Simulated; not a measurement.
**NaGeH (singlet): PBE, BLYP, r2SCAN, B97M-V, PBE0, B3LYP, wB97M-V, B2PLYP over vertical spin and charge gaps, def2-QZVPP**

How well do these functionals follow the top wave-function level for NaGeH (singlet) over vertical spin and charge gaps?

Program: an electronic-structure code, Gaussian basis. Level of theory: def2-QZVPP, all electrons in the functionals, frozen cores in the correlation of double hybrids and RPA. These are calculated values, not measurements.

Plan: PBE, BLYP, r2SCAN, B97M-V, PBE0, B3LYP, wB97M-V, B2PLYP, at charge 0, singlet; charge 0, triplet; charge 1, doublet.

6 further runs of the same task are left out: 6 set aside as unsound or not needed.

### 1 The system

The geometry is a PBE0/def2-TZVP stationary point (not a proven minimum). No spin-orbit coupling is included. The filled d shell of Ge may be among the frozen orbitals whatever the setting's name suggests; the logs give the count.

3 atoms, charge 0, spin multiplicity 1.

Atoms are counted from 1 here; the program's logs count them from 0.

Bond lengths: Ge1–H3 1.609 Å.

No dispersion term is added; B97M-V, wB97M-V hold VV10 nonlocal correlation. B3LYP takes the VWN-RPA correlation.

The geometry shown and the zero of energy belong to the point charge 0, singlet. The yardstick, RCCSD(T), and other wave-function levels (R restricted, U unrestricted, valence and pair active spaces) come from earlier runs.

### 2 PBE, charge 0, singlet

Input file in.yaml:

```yaml
crystal:
  periodic: [false, false, false]
  atoms:
    - {symbol: Ge, position_ang: [0.000000, -0.026870, 0.688911]}
    - {symbol: Na, position_ang: [0.000000, 0.015653, -2.202807]}
    - {symbol: H, position_ang: [0.000000, 1.579397, 0.594781]}
basis:
  gaussian: {orbitals: "def2-QZVPP.json"}
magnetization: {spin_polarized: true, initial_magnetization: 0}
hamiltonian: {xc: {name: PBE}}
output: {orbitals: {seedname: orbitals}}
```

Command:

```
$ dft run in.yaml --threads 1 --pin off --events-out ev --progress --plain --max-ram 2393MiB
```

Standard output:

```text
Functional definition: PBE
  name "PBE"
  cite "Perdew, Burke & Ernzerhof, Phys. Rev. Lett. 77, 3865 (1996) doi:10.1103/PhysRevLett.77.3865"
  parent pbe
  parameter kappa = 0.804
  parameter beta = 0.06672455060314922
  exchange = pbe_x(kappa = kappa, mu = beta*pi^2/3)
  correlation = pbe_c(beta = beta)
910 factors; their error is unknown
mean field evaluation 1: about -60937.0515 eV, gradient 1.6e1 eV
mean field evaluation 2: about -60929.9574 eV, gradient 2.4e1 eV
mean field evaluation 4: about -60938.9822 eV, gradient 2.2e0 eV
mean field evaluation 8: about -60939.0390 eV, gradient 1.3e-1 eV
mean field evaluation 16: about -60939.0222 eV, gradient 3.1e-4 eV
mean field evaluation 32: about -60938.9884 eV, gradient 2.5e0 eV
mean field evaluation 64: about -60939.0777 eV, gradient 1.1e0 eV
mean field -60939.16113501 eV, -2239.4728656647 hartree, gradient 3.0e-5 eV, S^2 0.660336; 9 other end points of the search recorded, 0 dependent functions left out
reference -60939.16118616 eV, -2239.4728675442 hartree; 22, 22 occupied and 155, 155 virtual orbitals, 910 factors
Total energy: -60939.16118616 eV, -2239.4728675442 hartree
```

It took 24 s on 1 thread of Arm Neoverse V2, shared host; peak memory 0.39 GiB.

From the report: ⟨S²⟩ of the determinant 0.660 (pure singlet: 0.00). The determinant is far from a pure spin state, so its energy mixes those of several spin states (harmless only where they are near-degenerate, as at dissociation).

### 3 PBE, charge 0, triplet

Edit in.yaml of step 2 so:

```diff
@@ -8,3 +8,3 @@
   gaussian: {orbitals: "def2-QZVPP.json"}
-magnetization: {spin_polarized: true, initial_magnetization: 0}
+magnetization: {spin_polarized: true, initial_magnetization: 2}
 hamiltonian: {xc: {name: PBE}}
```

Same command.

Standard output:

```text
Functional definition: PBE
  name "PBE"
  cite "Perdew, Burke & Ernzerhof, Phys. Rev. Lett. 77, 3865 (1996) doi:10.1103/PhysRevLett.77.3865"
  parent pbe
  parameter kappa = 0.804
  parameter beta = 0.06672455060314922
  exchange = pbe_x(kappa = kappa, mu = beta*pi^2/3)
  correlation = pbe_c(beta = beta)
910 factors; their error is unknown
mean field evaluation 1: about -60937.2525 eV, gradient 1.6e1 eV
mean field evaluation 2: about -60925.5968 eV, gradient 2.8e1 eV
mean field evaluation 4: about -60939.0694 eV, gradient 2.6e0 eV
mean field evaluation 8: about -60939.1212 eV, gradient 1.2e-1 eV
mean field evaluation 16: about -60939.1043 eV, gradient 1.4e-4 eV
mean field evaluation 32: about -60936.9430 eV, gradient 6.9e0 eV
mean field -60939.10434096 eV, -2239.4707785218 hartree, gradient 7.9e-6 eV, S^2 2.003743; 3 other end points of the search recorded, 0 dependent functions left out
reference -60939.10440237 eV, -2239.4707807784 hartree; 23, 21 occupied and 154, 156 virtual orbitals, 910 factors
Total energy: -60939.10440237 eV, -2239.4707807784 hartree
```

It took 12 s on 1 thread of Arm Neoverse V2, shared host; peak memory 0.34 GiB.

From the report: ⟨S²⟩ of the determinant 2.004 (pure triplet: 2.00).

From charge 0, singlet: +5.5 kJ/mol.

### 4 PBE, charge 1, doublet

Edit in.yaml of step 3 so:

```diff
@@ -8,3 +8,4 @@
   gaussian: {orbitals: "def2-QZVPP.json"}
-magnetization: {spin_polarized: true, initial_magnetization: 2}
+total_charge: 1
+magnetization: {spin_polarized: true, initial_magnetization: 1}
 hamiltonian: {xc: {name: PBE}}
```

The command is unchanged.

Standard output:

```text
Functional definition: PBE
  name "PBE"
  cite "Perdew, Burke & Ernzerhof, Phys. Rev. Lett. 77, 3865 (1996) doi:10.1103/PhysRevLett.77.3865"
  parent pbe
  parameter kappa = 0.804
  parameter beta = 0.06672455060314922
  exchange = pbe_x(kappa = kappa, mu = beta*pi^2/3)
  correlation = pbe_c(beta = beta)
910 factors; their error is unknown
mean field evaluation 1: about -60931.2530 eV, gradient 1.6e1 eV
mean field evaluation 2: about -60931.8893 eV, gradient 1.4e1 eV
mean field evaluation 4: about -60933.0747 eV, gradient 7.5e-1 eV
mean field evaluation 8: about -60933.0580 eV, gradient 1.8e-2 eV
mean field evaluation 16: about -60932.1981 eV, gradient 4.4e0 eV
mean field evaluation 32: about -60932.4280 eV, gradient 6.3e0 eV
mean field -60933.05799889 eV, -2239.2485795492 hartree, gradient 2.9e-5 eV, S^2 0.752912; 5 other end points of the search recorded, 0 dependent functions left out
reference -60933.05804570 eV, -2239.2485812692 hartree; 22, 21 occupied and 155, 156 virtual orbitals, 910 factors
Total energy: -60933.05804570 eV, -2239.2485812692 hartree
```

It took 12 s on 1 thread of Arm Neoverse V2, shared host; peak memory 0.35 GiB.

From the report: ⟨S²⟩ of the determinant 0.753 (pure doublet: 0.75).

From charge 0, singlet: +588.9 kJ/mol.

### 5 BLYP, charge 0, singlet

Edit in.yaml of step 4 so:

```diff
@@ -8,5 +8,3 @@
   gaussian: {orbitals: "def2-QZVPP.json"}
-total_charge: 1
-magnetization: {spin_polarized: true, initial_magnetization: 1}
-hamiltonian: {xc: {name: PBE}}
-output: {orbitals: {seedname: orbitals}}
+magnetization: {spin_polarized: true, initial_magnetization: 0}
+hamiltonian: {xc: {name: BLYP}}
```

Launched as before.

Standard output, cut to the lines that bear on the results:

```text
Functional definition: BLYP
  name "BLYP"
  cite "Becke, Phys. Rev. A 38, 3098 (1988) doi:10.1103/PhysRevA.38.3098"
  cite "Lee, Yang & Parr, Phys. Rev. B 37, 785 (1988) doi:10.1103/PhysRevB.37.785"
[...]
910 factors; their error is unknown
[...]
mean field -60952.70027924 eV, -2239.9704200380 hartree, gradient 2.1e-5 eV, S^2 0.570615; 12 other end points of the search recorded, 0 dependent functions left out
reference -60952.70057018 eV, -2239.9704307298 hartree; 22, 22 occupied and 155, 155 virtual orbitals, 910 factors
Total energy: -60952.70057018 eV, -2239.9704307298 hartree
```

Run time: 31 s. Hardware: 1 thread of Arm Neoverse V2, shared host; peak memory 0.41 GiB.

From the report: ⟨S²⟩ of the determinant 0.571 (pure singlet: 0.00). The determinant is far from a pure spin state, so its energy mixes those of several spin states (harmless only where they are near-degenerate, as at dissociation).

### 6 BLYP, charge 0, triplet

Edit in.yaml of step 5 so:

```diff
@@ -8,3 +8,3 @@
   gaussian: {orbitals: "def2-QZVPP.json"}
-magnetization: {spin_polarized: true, initial_magnetization: 0}
+magnetization: {spin_polarized: true, initial_magnetization: 2}
 hamiltonian: {xc: {name: BLYP}}
```

The command is unchanged.

Standard output:

```text
Functional definition: BLYP
  name "BLYP"
  cite "Becke, Phys. Rev. A 38, 3098 (1988) doi:10.1103/PhysRevA.38.3098"
  cite "Lee, Yang & Parr, Phys. Rev. B 37, 785 (1988) doi:10.1103/PhysRevB.37.785"
  parameter beta = 0.0042
  parameter a = 0.04918
  parameter b = 0.132
  parameter c = 0.2533
  parameter d = 0.349
  exchange = b88_x(beta = beta)
  correlation = lyp_c(a = a, b = b, c = c, d = d)
910 factors; their error is unknown
mean field evaluation 1: about -60950.4596 eV, gradient 1.7e1 eV
mean field evaluation 2: about -60934.9965 eV, gradient 3.1e1 eV
mean field evaluation 4: about -60952.4657 eV, gradient 2.8e0 eV
mean field evaluation 8: about -60952.5473 eV, gradient 4.0e-2 eV
mean field evaluation 16: about -60952.5293 eV, gradient 1.2e-4 eV
mean field evaluation 32: about -60951.0055 eV, gradient 2.5e-2 eV
mean field -60952.52934684 eV, -2239.9641383882 hartree, gradient 1.7e-5 eV, S^2 2.002208; 4 other end points of the search recorded, 0 dependent functions left out
reference -60952.52964528 eV, -2239.9641493555 hartree; 23, 21 occupied and 154, 156 virtual orbitals, 910 factors
Total energy: -60952.52964528 eV, -2239.9641493555 hartree
```

Wall time 16 s (1 thread of Arm Neoverse V2, shared host); peak memory 0.36 GiB.

From the report: ⟨S²⟩ of the determinant 2.002 (pure triplet: 2.00).

From charge 0, singlet: +16.5 kJ/mol.

### 7 BLYP, charge 1, doublet

Edit in.yaml of step 6 so:

```diff
@@ -8,3 +8,4 @@
   gaussian: {orbitals: "def2-QZVPP.json"}
-magnetization: {spin_polarized: true, initial_magnetization: 2}
+total_charge: 1
+magnetization: {spin_polarized: true, initial_magnetization: 1}
 hamiltonian: {xc: {name: BLYP}}
```

Launched as before.

Standard output:

```text
Functional definition: BLYP
  name "BLYP"
  cite "Becke, Phys. Rev. A 38, 3098 (1988) doi:10.1103/PhysRevA.38.3098"
  cite "Lee, Yang & Parr, Phys. Rev. B 37, 785 (1988) doi:10.1103/PhysRevB.37.785"
  parameter beta = 0.0042
  parameter a = 0.04918
  parameter b = 0.132
  parameter c = 0.2533
  parameter d = 0.349
  exchange = b88_x(beta = beta)
  correlation = lyp_c(a = a, b = b, c = c, d = d)
910 factors; their error is unknown
mean field evaluation 1: about -60944.6752 eV, gradient 1.6e1 eV
mean field evaluation 2: about -60945.1791 eV, gradient 1.4e1 eV
mean field evaluation 4: about -60946.6776 eV, gradient 9.3e-1 eV
mean field evaluation 8: about -60946.6612 eV, gradient 1.9e-2 eV
mean field evaluation 16: about -60946.6612 eV, gradient 1.4e-5 eV
mean field evaluation 32: about -60946.6571 eV, gradient 7.9e-1 eV
mean field -60946.66121883 eV, -2239.7484886614 hartree, gradient 1.4e-5 eV, S^2 0.751932; 4 other end points of the search recorded, 0 dependent functions left out
reference -60946.66153870 eV, -2239.7485004164 hartree; 22, 21 occupied and 155, 156 virtual orbitals, 910 factors
Total energy: -60946.66153870 eV, -2239.7485004164 hartree
```

Run time: 14 s. Hardware: 1 thread of Arm Neoverse V2, shared host; peak memory 0.35 GiB.

From the report: ⟨S²⟩ of the determinant 0.752 (pure doublet: 0.75).

From charge 0, singlet: +582.7 kJ/mol.

### 8 r2SCAN, charge 0, singlet

Edit in.yaml of step 7 so:

```diff
@@ -8,4 +8,3 @@
   gaussian: {orbitals: "def2-QZVPP.json"}
-total_charge: 1
-magnetization: {spin_polarized: true, initial_magnetization: 1}
-hamiltonian: {xc: {name: BLYP}}
+magnetization: {spin_polarized: true, initial_magnetization: 0}
+hamiltonian: {xc: {name: r2SCAN}}
```

Launched as before.

Standard output, cut to the lines that bear on the results:

```text
Functional definition: r2SCAN
  name "r2SCAN"
  cite "Furness, Kaplan, Ning, Perdew & Sun, J. Phys. Chem. Lett. 11, 8208 (2020) doi:10.1021/acs.jpclett.0c02405"
  cite "Furness, Kaplan, Ning, Perdew & Sun, J. Phys. Chem. Lett. 11, 9248 (2020) doi:10.1021/acs.jpclett.0c03077"
  parent r2scan
[...]
910 factors; their error is unknown
[...]
mean field -60949.68452959 eV, -2239.8595932825 hartree, gradient 1.6e-5 eV, S^2 0.848619; 13 other end points of the search recorded, 0 dependent functions left out
reference -60949.68455987 eV, -2239.8595943951 hartree; 22, 22 occupied and 155, 155 virtual orbitals, 910 factors
Total energy: -60949.68455987 eV, -2239.8595943951 hartree
```

It took 1.7 min on 1 thread of Arm Neoverse V2, shared host; peak memory 0.47 GiB.

From the report: ⟨S²⟩ of the determinant 0.849 (pure singlet: 0.00). The determinant is far from a pure spin state, so its energy mixes those of several spin states (harmless only where they are near-degenerate, as at dissociation).

### 9 r2SCAN, charge 0, triplet

Edit in.yaml of step 8 so:

```diff
@@ -8,3 +8,3 @@
   gaussian: {orbitals: "def2-QZVPP.json"}
-magnetization: {spin_polarized: true, initial_magnetization: 0}
+magnetization: {spin_polarized: true, initial_magnetization: 2}
 hamiltonian: {xc: {name: r2SCAN}}
```

Launched as before.

Standard output:

```text
Functional definition: r2SCAN
  name "r2SCAN"
  cite "Furness, Kaplan, Ning, Perdew & Sun, J. Phys. Chem. Lett. 11, 8208 (2020) doi:10.1021/acs.jpclett.0c02405"
  cite "Furness, Kaplan, Ning, Perdew & Sun, J. Phys. Chem. Lett. 11, 9248 (2020) doi:10.1021/acs.jpclett.0c03077"
  parent r2scan
  parameter k0 = 0.174
  parameter k1 = 0.065
  parameter a1 = 4.9479
  exchange = r2scan_x(k0 = k0, k1 = k1, a1 = a1)
  correlation = r2scan_c
910 factors; their error is unknown
mean field evaluation 1: about -60948.2842 eV, gradient 1.3e1 eV
mean field evaluation 2: about -60948.0937 eV, gradient 1.3e1 eV
mean field evaluation 4: about -60949.7270 eV, gradient 8.6e-1 eV
mean field evaluation 8: about -60949.7190 eV, gradient 1.5e-1 eV
mean field evaluation 16: about -60949.7191 eV, gradient 6.6e-5 eV
mean field -60949.71906709 eV, -2239.8608625120 hartree, gradient 6.6e-5 eV, S^2 2.009427; 0 other end points of the search recorded, 0 dependent functions left out
reference -60949.71909998 eV, -2239.8608637210 hartree; 23, 21 occupied and 154, 156 virtual orbitals, 910 factors
Total energy: -60949.71909998 eV, -2239.8608637210 hartree
```

It took 12 s on 1 thread of Arm Neoverse V2, shared host; peak memory 0.26 GiB.

From the report: ⟨S²⟩ of the determinant 2.009 (pure triplet: 2.00).

From charge 0, singlet: -3.3 kJ/mol.

### 10 r2SCAN, charge 1, doublet

Edit in.yaml of step 9 so:

```diff
@@ -8,3 +8,4 @@
   gaussian: {orbitals: "def2-QZVPP.json"}
-magnetization: {spin_polarized: true, initial_magnetization: 2}
+total_charge: 1
+magnetization: {spin_polarized: true, initial_magnetization: 1}
 hamiltonian: {xc: {name: r2SCAN}}
```

The command is unchanged.

Standard output, cut to the lines that bear on the results:

```text
Functional definition: r2SCAN
  name "r2SCAN"
  cite "Furness, Kaplan, Ning, Perdew & Sun, J. Phys. Chem. Lett. 11, 8208 (2020) doi:10.1021/acs.jpclett.0c02405"
  cite "Furness, Kaplan, Ning, Perdew & Sun, J. Phys. Chem. Lett. 11, 9248 (2020) doi:10.1021/acs.jpclett.0c03077"
  parent r2scan
[...]
910 factors; their error is unknown
[...]
mean field -60943.63223994 eV, -2239.6371757401 hartree, gradient 3.8e-5 eV, S^2 0.757332; 5 other end points of the search recorded, 0 dependent functions left out
reference -60943.63225704 eV, -2239.6371763685 hartree; 22, 21 occupied and 155, 156 virtual orbitals, 910 factors
Total energy: -60943.63225704 eV, -2239.6371763685 hartree
```

Wall time 40 s (1 thread of Arm Neoverse V2, shared host); peak memory 0.42 GiB.

From the report: ⟨S²⟩ of the determinant 0.757 (pure doublet: 0.75).

From charge 0, singlet: +584.0 kJ/mol.

### 11 B97M-V, charge 0, singlet

Edit in.yaml of step 10 so:

```diff
@@ -8,4 +8,3 @@
   gaussian: {orbitals: "def2-QZVPP.json"}
-total_charge: 1
-magnetization: {spin_polarized: true, initial_magnetization: 1}
-hamiltonian: {xc: {name: r2SCAN}}
+magnetization: {spin_polarized: true, initial_magnetization: 0}
+hamiltonian: {xc: {name: B97M-V}}
```

Launched as before.

Standard output, cut to the lines that bear on the results:

```text
Functional definition: B97M-V
  name "B97M-V"
  cite "Mardirossian & Head-Gordon, J. Chem. Phys. 142, 074111 (2015) doi:10.1063/1.4907719"
  cite "Becke, J. Chem. Phys. 107, 8554 (1997) doi:10.1063/1.475007"
  cite "Vydrov & Van Voorhis, J. Chem. Phys. 133, 244103 (2010) doi:10.1063/1.3521275"
  # Of w^i u^j: cxij and so on, Table III.
[...]
  gx(w, u) = cx00 + cx01*u + cx02*u^2 + (cx10 + cx11*u)*w
  gss(w, u) = css00 + css02*u^2 + css10*w + (css32*w^3 + css42*w^4)*u^2
  gos(w, u) = cos00 + cos01*u + cos03*u^3 + cos10*w + cos32*w^3*u^2
[...]
      + integral(e_c_pw_mod_opposite_spin*gos(b97_w_opposite, b97_u_opposite)) + vv10(b, c)
910 factors; their error is unknown
[...]
mean field -60938.97460432 eV, -2239.4660107883 hartree, gradient 1.1e-5 eV, S^2 0.599360; 12 other end points of the search recorded, 0 dependent functions left out
reference -60938.97468187 eV, -2239.4660136380 hartree; 22, 22 occupied and 155, 155 virtual orbitals, 910 factors
Total energy: -60938.97468187 eV, -2239.4660136380 hartree
```

Wall time 2 min (1 thread of Arm Neoverse V2, shared host); peak memory 0.54 GiB.

From the report: ⟨S²⟩ of the determinant 0.599 (pure singlet: 0.00). The determinant is far from a pure spin state, so its energy mixes those of several spin states (harmless only where they are near-degenerate, as at dissociation).

### 12 B97M-V, charge 0, triplet

Edit in.yaml of step 11 so:

```diff
@@ -8,3 +8,3 @@
   gaussian: {orbitals: "def2-QZVPP.json"}
-magnetization: {spin_polarized: true, initial_magnetization: 0}
+magnetization: {spin_polarized: true, initial_magnetization: 2}
 hamiltonian: {xc: {name: B97M-V}}
```

Same command.

Standard output, cut to the lines that bear on the results:

```text
Functional definition: B97M-V
  name "B97M-V"
  cite "Mardirossian & Head-Gordon, J. Chem. Phys. 142, 074111 (2015) doi:10.1063/1.4907719"
  cite "Becke, J. Chem. Phys. 107, 8554 (1997) doi:10.1063/1.475007"
  cite "Vydrov & Van Voorhis, J. Chem. Phys. 133, 244103 (2010) doi:10.1063/1.3521275"
  # Of w^i u^j: cxij and so on, Table III.
[...]
  gx(w, u) = cx00 + cx01*u + cx02*u^2 + (cx10 + cx11*u)*w
  gss(w, u) = css00 + css02*u^2 + css10*w + (css32*w^3 + css42*w^4)*u^2
  gos(w, u) = cos00 + cos01*u + cos03*u^3 + cos10*w + cos32*w^3*u^2
[...]
      + integral(e_c_pw_mod_opposite_spin*gos(b97_w_opposite, b97_u_opposite)) + vv10(b, c)
910 factors; their error is unknown
[...]
mean field -60938.94700205 eV, -2239.4649964234 hartree, gradient 8.6e-5 eV, S^2 2.005421; 3 other end points of the search recorded, 0 dependent functions left out
reference -60938.94709225 eV, -2239.4649997382 hartree; 23, 21 occupied and 154, 156 virtual orbitals, 910 factors
Total energy: -60938.94709225 eV, -2239.4649997382 hartree
```

It took 38 s on 1 thread of Arm Neoverse V2, shared host; peak memory 0.49 GiB.

From the report: ⟨S²⟩ of the determinant 2.005 (pure triplet: 2.00).

From charge 0, singlet: +2.7 kJ/mol.

### 13 B97M-V, charge 1, doublet

Edit in.yaml of step 12 so:

```diff
@@ -8,3 +8,4 @@
   gaussian: {orbitals: "def2-QZVPP.json"}
-magnetization: {spin_polarized: true, initial_magnetization: 2}
+total_charge: 1
+magnetization: {spin_polarized: true, initial_magnetization: 1}
 hamiltonian: {xc: {name: B97M-V}}
```

Same command.

Standard output, cut to the lines that bear on the results:

```text
Functional definition: B97M-V
  name "B97M-V"
  cite "Mardirossian & Head-Gordon, J. Chem. Phys. 142, 074111 (2015) doi:10.1063/1.4907719"
  cite "Becke, J. Chem. Phys. 107, 8554 (1997) doi:10.1063/1.475007"
  cite "Vydrov & Van Voorhis, J. Chem. Phys. 133, 244103 (2010) doi:10.1063/1.3521275"
  # Of w^i u^j: cxij and so on, Table III.
[...]
  gx(w, u) = cx00 + cx01*u + cx02*u^2 + (cx10 + cx11*u)*w
  gss(w, u) = css00 + css02*u^2 + css10*w + (css32*w^3 + css42*w^4)*u^2
  gos(w, u) = cos00 + cos01*u + cos03*u^3 + cos10*w + cos32*w^3*u^2
[...]
      + integral(e_c_pw_mod_opposite_spin*gos(b97_w_opposite, b97_u_opposite)) + vv10(b, c)
910 factors; their error is unknown
[...]
mean field -60933.01011525 eV, -2239.2468198576 hartree, gradient 1.5e-5 eV, S^2 0.753866; 4 other end points of the search recorded, 0 dependent functions left out
reference -60933.01017989 eV, -2239.2468222334 hartree; 22, 21 occupied and 155, 156 virtual orbitals, 910 factors
Total energy: -60933.01017989 eV, -2239.2468222334 hartree
```

Run time: 44 s. Hardware: 1 thread of Arm Neoverse V2, shared host; peak memory 0.49 GiB.

From the report: ⟨S²⟩ of the determinant 0.754 (pure doublet: 0.75).

From charge 0, singlet: +575.5 kJ/mol.

### 14 PBE0, charge 0, singlet

Edit in.yaml of step 13 so:

```diff
@@ -8,4 +8,4 @@
   gaussian: {orbitals: "def2-QZVPP.json"}
-total_charge: 1
-magnetization: {spin_polarized: true, initial_magnetization: 1}
-hamiltonian: {xc: {name: B97M-V}}
+magnetization: {spin_polarized: true, initial_magnetization: 0}
+hamiltonian: {xc: {name: PBE0}}
+output: {orbitals: {seedname: orbitals}}
```

Same command.

Standard output, cut to the lines that bear on the results:

```text
Functional definition: PBE0
  name "PBE0"
  cite "Adamo & Barone, J. Chem. Phys. 110, 6158 (1999) doi:10.1063/1.478522"
  cite "Perdew, Burke & Ernzerhof, Phys. Rev. Lett. 77, 3865 (1996) doi:10.1103/PhysRevLett.77.3865"
  parent pbe
[...]
957 factors; their error is unknown
[...]
mean field -60940.84548028 eV, -2239.5347642117 hartree, gradient 1.6e-5 eV, S^2 0.724818; 10 other end points of the search recorded, 0 dependent functions left out
reference -60940.84551919 eV, -2239.5347656414 hartree; 22, 22 occupied and 155, 155 virtual orbitals, 957 factors
Total energy: -60940.84551919 eV, -2239.5347656414 hartree
```

Wall time 38 s (1 thread of Arm Neoverse V2, shared host); peak memory 0.45 GiB.

From the report: ⟨S²⟩ of the determinant 0.725 (pure singlet: 0.00). The determinant is far from a pure spin state, so its energy mixes those of several spin states (harmless only where they are near-degenerate, as at dissociation).

(Continued in part 2 of 2.)
